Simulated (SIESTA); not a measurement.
## InPt under changes of volume

One of the cells (19.150 Å³/atom); the others are scaled copies at fixed shape and fractional positions:

```xyz
2
Lattice="1.5929 0.9197 4.3573 -1.5929 0.9197 4.3573 0.0000 -1.8393 4.3573" Properties=species:S:1:pos:R:3 pbc="T T T"
Pt    0.0000    0.0000    0.0000
In    0.0000    0.0000    6.5360
```

The cell comes from a database or a generator and needn't be the stable form of this composition.

* Program: SIESTA 5.4.2
* Functional: PBE
* Potentials or basis: PseudoDojo 0.4 standard (PBE files)
* Basis: DZP (energy shift 0.003 Ry; two zetas on semicore shells)
* Grid cutoff: 800 Ry
* Energy shift: 0.003 Ry
* k mesh: 10 × 10 × 10
* Occupations: fermi-dirac, width 0.05 eV
* Spin: no spin polarisation

```tsv
volume (Å³/atom)	energy over the lowest point (meV/atom)	pressure (GPa)
17.648	32.59	10.2
18.023	13.15	6.6
18.399	1.88	3.2
19.150	0.00	-2.1
19.525	?	?
19.901	19.81	-6.1
```

Problem. What does the run at 19.525 Å³/atom give?

Solution. Energy over the lowest point 7.53 meV/atom; pressure -4.2 GPa.

Worked out: A Birch-Murnaghan fit of order 3 (a polynomial in V^(-2/3)) to the other rows has its minimum at 18.82 Å³/atom with B0 = V·E''(V) = 131 GPa and B' = 6.1 at fixed shape and positions, which overstates the stiffness. It gives 7.55 meV/atom at 19.525 Å³/atom, against the run's 7.53, and -dE/dV = -4.3 GPa, against -4.2.

Energies are extrapolated to zero smearing.

Caveats: short orbitals over semicore shells can move pressures by several GPa; the basis of atomic orbitals isn't converged, which shifts pressures, moduli and gaps.

Cost: 6 timed runs behind this (PBE single point; inputs of 2 atoms) needed 4.3 to 4.9 min of wall time each (median 4.7 min), on one thread of Intel Xeon Platinum 8488C (Sapphire Rapids). Launch command of the longest: `siesta InPt.fdf > InPt.out 2>&1`. The hosts were shared with other jobs.
